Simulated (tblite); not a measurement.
# GFN1-xTB run of HNO (nitroxyl)

What is the electronic atomisation energy of HNO (nitroxyl) at GFN1-xTB? 

Program for the calculation: tblite 0.8.0.

11 further runs of the same task are left out: 11 set aside as unsound or not needed.

**What was measured.**

From NIST CCCBDB, for the gas: dipole moment 1.67 D.

How close the calculation comes is told below.

### Step 1. The system as given

The species is HNO (3 atoms), meant as a singlet with charge 0. As SMILES, `N=O`. Geometry: relaxed at PBE0-D4/def2-TZVP.

Bond lengths: N1–O2 1.190 Å, N1–H3 1.063 Å. Angles: O2–N1–H3 108.9°.

### Step 2. Energy and gradient at GFN1-xTB

Input file start.xyz:

```xyz
3
start geometry
N     -0.283700     0.312790    -0.117160
O      0.755300     0.397200     0.456500
H     -0.471600    -0.709980    -0.339350
```

Input file run.py:

```python
import json
import numpy as np
from tblite.interface import Calculator
from tblite.interface import symbols_to_numbers

symbols = list(map(str, np.loadtxt("start.xyz", skiprows=2, usecols=0, dtype=str, ndmin=1)))
numbers = np.array(symbols_to_numbers(symbols))
positions = np.loadtxt("start.xyz", skiprows=2, usecols=(1, 2, 3), ndmin=2) / 0.52917721

calc = Calculator("GFN1-xTB", numbers, positions, charge=0, uhf=0)
calc.set("accuracy", 0.1)
calc.add("spin-polarization", 1.0)
result = calc.singlepoint()

print(f"E(total): {result.get('energy'):.8f} Eh")
eps = np.atleast_2d(result.get("orbital-energies")) * 27.211386
occ = np.atleast_2d(result.get("orbital-occupations"))
filled = occ.sum(axis=0) if eps.shape[0] == 1 else occ[0]
homo = np.nonzero(filled > 0.5)[0].max()
print(f"HOMO {eps[0, homo]:.4f} eV")
if homo + 1 < eps.shape[1]:
    print(f"LUMO {eps[0, homo + 1]:.4f} eV, gap {eps[0, homo + 1] - eps[0, homo]:.4f} eV")
mu = result.get("dipole") * 2.541746
print(f"|mu|: {np.linalg.norm(mu):.4f} D, components " + " ".join(f"{c:.4f}" for c in mu))
q = result.get("charges")
g = result.get("gradient")
print("atom     charge      dE/dx        dE/dy        dE/dz   (Eh/bohr)")
for i, s in enumerate(symbols):
    print(f"{s:<2}{i + 1:<3} {q[i]:9.4f} {g[i, 0]:12.7f} {g[i, 1]:12.7f} {g[i, 2]:12.7f}")
print(f"gradient norm {np.linalg.norm(g):.6f} Eh/bohr")
out = {k: np.asarray(result.get(k)).tolist() for k in ("energy", "gradient", "charges", "dipole", "orbital-energies", "orbital-occupations")}
out.update(symbols=symbols, positions=(positions * 0.529177210903).tolist())
json.dump(out, open("results.json", "w"))
```

Launch:

```bash
$ python run.py
```

Output:

```text
------------------------------------------------------------
  cycle        total energy    energy error   density error
------------------------------------------------------------
      1     -8.217944273006  -8.2532227E+00   3.4819925E-01
      2     -8.300516316436  -8.2572043E-02   1.6393752E-01
      3     -8.302779170245  -2.2628538E-03   8.8244345E-02
      4     -8.302905478135  -1.2630789E-04   1.0451856E-02
      5     -8.302927197414  -2.1719279E-05   7.4146314E-03
      6     -8.302983072121  -5.5874707E-05   2.5920167E-04
      7     -8.302983140074  -6.7953307E-08   1.5082989E-05
      8     -8.302983140283  -2.0875035E-10   1.5172009E-07
------------------------------------------------------------

 total:                                   0.001 sec
E(total): -8.30298314 Eh
HOMO -11.8072 eV
LUMO -10.1236 eV, gap 1.6836 eV
|mu|: 2.8342 D, components -1.6768 -1.9789 -1.1424
atom     charge      dE/dx        dE/dy        dE/dz   (Eh/bohr)
N 1      0.1325    0.0163718    0.0044132    0.0094018
O 2     -0.3129   -0.0196283   -0.0047410   -0.0112072
H 3      0.1804    0.0032565    0.0003279    0.0018055
gradient norm 0.030385 Eh/bohr
```

It took 0.1 s on 1 thread of Intel Xeon 6975P-C (Granite Rapids), shared host.

### Step 3. The H atom: a single-point energy at GFN1-xTB

Input file script.py:

```python
import json
import numpy as np
from ase import Atom, Atoms
from tblite.ase import TBLite
from ase.units import kcal, mol as mol_
from ase.units import Debye

atoms = Atoms([
    Atom("H", (0.000000, 0.000000, 0.000000)),
])
start = atoms.get_positions()

atoms.calc = TBLite(
    method="GFN1-xTB",
    charge=0,
    multiplicity=2,
    accuracy=0.1,
    spin_polarization=1.0,
    verbosity=0,
)
print(f"E: {atoms.get_potential_energy() / (kcal / mol_):.6f} kcal/mol")
print(f"Dipole: {np.linalg.norm(atoms.get_dipole_moment()) / Debye:.4f} D")
print("Charges:", np.round(atoms.get_charges(), 4))
json.dump(dict(energy=atoms.get_potential_energy(), forces=atoms.get_forces().tolist(), dipole=atoms.get_dipole_moment().tolist(), charges=atoms.get_charges().tolist(),
               symbols=atoms.get_chemical_symbols(), start=start.tolist(), final=atoms.positions.tolist()), open("results.json", "w"))
```

Run the same way, it converges to -0.43724 Eh (log not shown).

### Step 4. The N atom: a single-point energy at GFN1-xTB

Input file molecule.xyz:

```xyz
1

N      0.000000     0.000000     0.000000
```

Input file xtb_job.py:

```python
import json
import numpy as np
from tblite.interface import Calculator
from tblite.interface import symbols_to_numbers

symbols = list(map(str, np.loadtxt("molecule.xyz", skiprows=2, usecols=0, dtype=str, ndmin=1)))
numbers = np.array(symbols_to_numbers(symbols))
positions = np.loadtxt("molecule.xyz", skiprows=2, usecols=(1, 2, 3), ndmin=2) / 0.529177210903

calc = Calculator("GFN1-xTB", numbers, positions, charge=0, uhf=3)
calc.set("accuracy", 0.1)
calc.add("spin-polarization", 1.0)
result = calc.singlepoint()

print(f"E(total): {result.get('energy') * 2625.4996:.8f} kJ/mol")
eps = np.atleast_2d(result.get("orbital-energies")) * 27.211386
occ = np.atleast_2d(result.get("orbital-occupations"))
filled = occ.sum(axis=0) if eps.shape[0] == 1 else occ[0]
homo = np.nonzero(filled > 0.5)[0].max()
print(f"HOMO {eps[0, homo]:.4f} eV")
if homo + 1 < eps.shape[1]:
    print(f"LUMO {eps[0, homo + 1]:.4f} eV, gap {eps[0, homo + 1] - eps[0, homo]:.4f} eV")
mu = result.get("dipole") * 2.541746
print(f"dipole: {np.linalg.norm(mu):.4f} D, components " + " ".join(f"{c:.4f}" for c in mu))
q = result.get("charges")
print("Charges:", " ".join(f"{s}{i + 1}={c:+.4f}" for i, (s, c) in enumerate(zip(symbols, q))))
out = {k: np.asarray(result.get(k)).tolist() for k in ("energy", "gradient", "charges", "dipole", "orbital-energies", "orbital-occupations")}
out.update(symbols=symbols, positions=(positions * 0.529177210903).tolist())
json.dump(out, open("results.json", "w"))
```

Launch:

```bash
$ python xtb_job.py
```

Output:

```text
------------------------------------------------------------
  cycle        total energy    energy error   density error
------------------------------------------------------------
      1     -3.009782917047  -3.0097829E+00   1.5000000E+00
      2     -3.009782917047   0.0000000E+00   9.0000000E-01
      3     -3.009782917047   0.0000000E+00   5.3994601E-05
      4     -3.009782917047   0.0000000E+00   3.7791992E-13
------------------------------------------------------------

 total:                                   0.000 sec
E(total): -7902.18384479 kJ/mol
HOMO -14.9669 eV
dipole: 0.0000 D, components 0.0000 0.0000 0.0000
Charges: N1=+0.0000
```

Run time: 0.1 s. Hardware: 1 thread of Intel Xeon 6975P-C (Granite Rapids), shared host.

### Step 5. The O atom: a single-point energy at GFN1-xTB

Input file calc.py:

```python
import json
import numpy as np
from tblite.interface import Calculator

symbols = ["O"]
numbers = np.array([8])
positions = np.array([  # bohr
    [0.000000, 0.000000, 0.000000],
])

xtb = Calculator("GFN1-xTB", numbers, positions, charge=0, uhf=2)
xtb.set("accuracy", 0.1)
xtb.add("spin-polarization", 1.0)
sp = xtb.singlepoint()

print(f"E(total): {sp.get('energy') * 2625.4996:.8f} kJ/mol")
eps = np.atleast_2d(sp.get("orbital-energies")) * 27.211386
occ = np.atleast_2d(sp.get("orbital-occupations"))
filled = occ.sum(axis=0) if eps.shape[0] == 1 else occ[0]
homo = np.nonzero(filled > 0.5)[0].max()
print("  MO   occupation   energy/eV")
for i in range(max(0, homo - 4), min(eps.shape[1], homo + 5)):
    print(f"{i + 1:4d} {filled[i]:10.4f} {eps[0, i]:12.4f}")
mu = sp.get("dipole") * 2.541746
print(f"Dipole moment: {np.linalg.norm(mu):.4f} D, components " + " ".join(f"{c:.4f}" for c in mu))
q = sp.get("charges")
print("Charges:", " ".join(f"{s}{i + 1}={c:+.4f}" for i, (s, c) in enumerate(zip(symbols, q))))
out = {k: np.asarray(sp.get(k)).tolist() for k in ("energy", "gradient", "charges", "dipole", "orbital-energies", "orbital-occupations")}
out.update(symbols=symbols, positions=(positions * 0.529177210903).tolist())
json.dump(out, open("results.json", "w"))
```

Launch:

```bash
$ python calc.py
```

Output:

```text
------------------------------------------------------------
  cycle        total energy    energy error   density error
------------------------------------------------------------
      1     -4.406538196070  -4.4065382E+00   1.0000000E+00
      2     -4.406538196070   0.0000000E+00   6.0000000E-01
      3     -4.406538196070   0.0000000E+00   3.5996400E-05
      4     -4.406538196070   0.0000000E+00   1.1191048E-13
------------------------------------------------------------

 total:                                   0.000 sec
E(total): -11569.36427117 kJ/mol
  MO   occupation   energy/eV
   1     1.0000     -25.0059
   2     1.0000     -19.4022
   3     1.0000     -19.4022
   4     1.0000     -19.4022
Dipole moment: 0.0000 D, components 0.0000 0.0000 0.0000
Charges: O1=+0.0000
```

Wall time 0.1 s (1 thread of Intel Xeon 6975P-C (Granite Rapids), shared host).

### Step 6. Summary of results

Level: GFN1-xTB.

```
                                     quantity        value
                       molecule: total energy  -8.30298 Eh
                      molecule: dipole moment       2.83 D
                        molecule: HOMO energy    -11.81 eV
                        molecule: LUMO energy    -10.12 eV
                      molecule: HOMO–LUMO gap      1.68 eV
           molecule: largest force on an atom   1.188 eV/Å
                         H atom: total energy  -0.43724 Eh
                        H atom: dipole moment       0.00 D
             H atom: largest force on an atom   0.000 eV/Å
                         N atom: total energy  -3.00978 Eh
                        N atom: dipole moment       0.00 D
N atom: HOMO energy (as the program lists it)    -14.97 eV
             N atom: largest force on an atom   0.000 eV/Å
                         O atom: total energy  -4.40654 Eh
                        O atom: dipole moment       0.00 D
O atom: HOMO energy (as the program lists it)    -19.40 eV
             O atom: largest force on an atom   0.000 eV/Å
                electronic atomisation energy    12.229 eV
```

Taking the molecule apart into free atoms costs 12.23 eV (1180 kJ/mol), before zero-point energy and without spin-orbit coupling. The largest force (molecule) is 1.19 eV/Å: the shape isn't a stationary point for this species at this level. Tight-binding and semi-empirical models aren't fitted to free atoms, so this value can be far from the true one. The measured dipole moment is 1.67 D (NIST CCCBDB); the computed value is 1.16 D (70 %) too high.
